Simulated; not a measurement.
# TaNH+ (quintet): inputs that go wrong

3 inputs are run for TaNH+ (quintet) as typed; the log has to tell whether the result can be used and what must change.

Program: an electronic-structure code, Gaussian basis. Level of theory: the settings change from run to run. These are calculated values, not measurements.

18 further runs of the same task are left out: 2 for a known fault of the program, 6 that didn't finish, 10 set aside as unsound or not needed. Runs told in other sessions of the task aren't counted.

### 1 The geometry

The geometry is a PBE0/def2-TZVP stationary point (not a proven minimum) of the parent state, kept for this charge and spin. No spin-orbit coupling is included. Elements past krypton take def2 core potentials.

3 atoms, charge 1, spin multiplicity 5.

Atoms are counted from 1 here; the program's logs count them from 0.

Bond lengths: Ta1–N2 1.709 Å, N2–H3 1.016 Å. Angles: Ta1–N2–H3 180.0°.

Geometry (Å):

```xyz
3
HNTa
Ta    0.0000    0.0000    1.4777
N     0.0000    0.0000   -0.2309
H     0.0000    0.0000   -1.2469
```

### 2 Attempt 1

File in.yaml:

```yaml
crystal:
  periodic: [false, false, false]
  atoms:
    - {symbol: Ta, position_ang: [0.000000, 0.000000, 1.477728]}
    - {symbol: N, position_ang: [0.000000, 0.000000, -0.230873]}
    - {symbol: H, position_ang: [0.000000, 0.000000, -1.246855]}
basis:
  gaussian: {orbitals: def2-SVP}
total_charge: 1
correlation: {method: fic_mrcisd_q, electrons: outside_noble_gas, active_space: {window: {electrons: 6, orbitals: 6}}}
scf: {lower_state_search: off}
magnetization: {spin_polarized: true, initial_magnetization: 4}
```

Run with:

```
> dft run in.yaml --threads 1 --pin off --events-out ev --progress --plain --max-ram 2393MiB
```

The log of the run:

```text
Error: invalid value for `correlation.active_space`: it starts from restricted Hartree–Fock orbitals; set hamiltonian.xc: hf without magnetization.spin_polarized
```

Run time: 0.03 s. Hardware: 1 thread of Arm Neoverse V1, shared host.

Diagnosis: The run was refused. An active space is asked on unrestricted orbitals. Fix: drop spin_polarized: true.

### 3 Attempt 2

File in.yaml:

```yaml
crystal:
  periodic: [false, false, false]
  atoms:
    - {symbol: Ta, position_ang: [0.000000, 0.000000, 1.477728]}
    - {symbol: N, position_ang: [0.000000, 0.000000, -0.230873]}
    - {symbol: H, position_ang: [0.000000, 0.000000, -1.246855]}
basis:
  gaussian: {orbitals: def2-SVP}
total_charge: 1
magnetization: {spin_polarized: false, initial_magnetization: 4}
correlation: {method: ccsd(t), electrons: outside_noble_gas}
output: {forces: true}
```

The command is unchanged.

The log of the run:

```text
Error: YAML parse error: error: line 11 column 23: unknown variant `ccsd(t)`, expected one of mp2, rpa, ccsd, ccsd_t, bccd, bccd_t, ccsdt, ccsdt_q, ccsdt_q_b, ccsdtq, fci, sc_nevpt2, fic_nevpt4_sd, fic_mrcisd_q, fic_mrcisd_q_relaxed
  --> <input>:11:23
   |
 9 | total_charge: 1
10 | magnetization: {spin_polarized: false, initial_magnetization: 4}
11 | correlation: {method: ccsd(t), electrons: outside_noble_gas}
   |                       ^ unknown variant `ccsd(t)`, expected one of mp2, rpa, ccsd, ccsd_t, bccd, bccd_t, ccsdt, ccsdt_q, ccsdt_q_b, ccsdtq, fci, sc_nevpt2, fic_nevpt4_sd, fic_mrcisd_q, fic_mrcisd_q_relaxed
12 | output: {forces: true}
   |
```

It took 0.03 s on 1 thread of Arm Neoverse V1, shared host.

**Diagnosis.** The run was refused. The method's name isn't one that the program knows. Cure: name one from the list in the message.

### 4 Attempt 3

File in.yaml:

```yaml
crystal:
  periodic: [false, false, false]
  atoms:
    - {symbol: Ta, position_ang: [0.000000, 0.000000, 1.477728]}
    - {symbol: N, position_ang: [0.000000, 0.000000, -0.230873]}
    - {symbol: H, position_ang: [0.000000, 0.000000, -1.246855]}
basis:
  gaussian: {orbitals: def2-SVP}
total_charge: 1
magnetization: {spin_polarized: true, initial_magnetization: 8}
correlation: {method: ccsd_t, electrons: all, diis_vectors: 4}
```

Same command.

The log of the run, shortened:

```text
Functional definition: HF
  name "HF"
  cite "Fock, Z. Phys. 61, 126 (1930) doi:10.1007/BF01340294"
  parent pbe
[...]
512 factors; integrals over basis functions are off by at most 8.8e-4 eV
[...]
mean field -3004.70264909 eV, -110.4207856933 hartree, gradient 1.3e-6 eV, S^2 20.010270; 17 other end points of the search recorded, 0 dependent functions left out
determinant -3004.70264909 eV, -110.4207856933 hartree, with singles and doubles -3011.73465534 eV, -110.6792071568 hartree
determinant -3003.71145396 eV, -110.3843599442 hartree, with singles and doubles -3011.02823832 eV, -110.6532468102 hartree
determinant -3003.37688840 eV, -110.3720648869 hartree, with singles and doubles -3010.57252179 eV, -110.6364995364 hartree
determinant -3002.12698358 eV, -110.3261317317 hartree, with singles and doubles -3008.71743086 eV, -110.5683262023 hartree
determinant -3002.12323178 eV, -110.3259938557 hartree, with singles and doubles -3008.71721172 eV, -110.5683181490 hartree
determinant -3002.03463512 eV, -110.3227379886 hartree, with singles and doubles -3008.73475082 eV, -110.5689626991 hartree
determinant -3001.98249900 eV, -110.3208220214 hartree, with singles and doubles -3008.67149590 eV, -110.5666381237 hartree
determinant -3001.91027090 eV, -110.3181676876 hartree, with singles and doubles -3008.85761005 eV, -110.5734776924 hartree
determinant -3001.30501939 eV, -110.2959251051 hartree, with singles and doubles -3008.27552251 eV, -110.5520863699 hartree
reference -3004.70264909 eV, -110.4207856933 hartree; 14, 6 occupied and 37, 45 virtual orbitals, 512 factors
second order -6.53896935 eV of doubles, -0.00000000 eV of singles
cycle   1  -7.03225523 eV  change   -2.5e-4 eV  update   3.6e-4
[...]
cycle   6  -7.03245142 eV  change   -2.2e-6 eV  update   5.2e-6
perturbative correction -0.13910228 eV, -0.0051119145 hartree
Total energy: -3011.87420279 eV, -110.6843354308 hartree
```

It took 17 s on 1 thread of Arm Neoverse V1, shared host.

Diagnosis: The run converged, which proves nothing about the input. Far too many unpaired electrons are asked for. Its energy belongs to the state of multiplicity 9, not to the quintet that was meant. Fix: set initial_magnetization to that of the wanted state.

### 5 How the runs ended

```csv
attempt,level,ended,cause,time
1,"MRCISD+Q(6,6)/def2-SVP",refused,an active space is asked on unrestricted orbitals,0.03 s
2,'ccsd(t)'/def2-SVP,refused,the method's name isn't one that the program knows,0.03 s
3,CCSD(T) on UHF/def2-SVP,converged,far too many unpaired electrons are asked for,17 s
```

2 refused, 1 converged. The input that converges on a wrong geometry or spin is the dangerous one: no error points at it, so geometry and ⟨S²⟩ have to be checked.
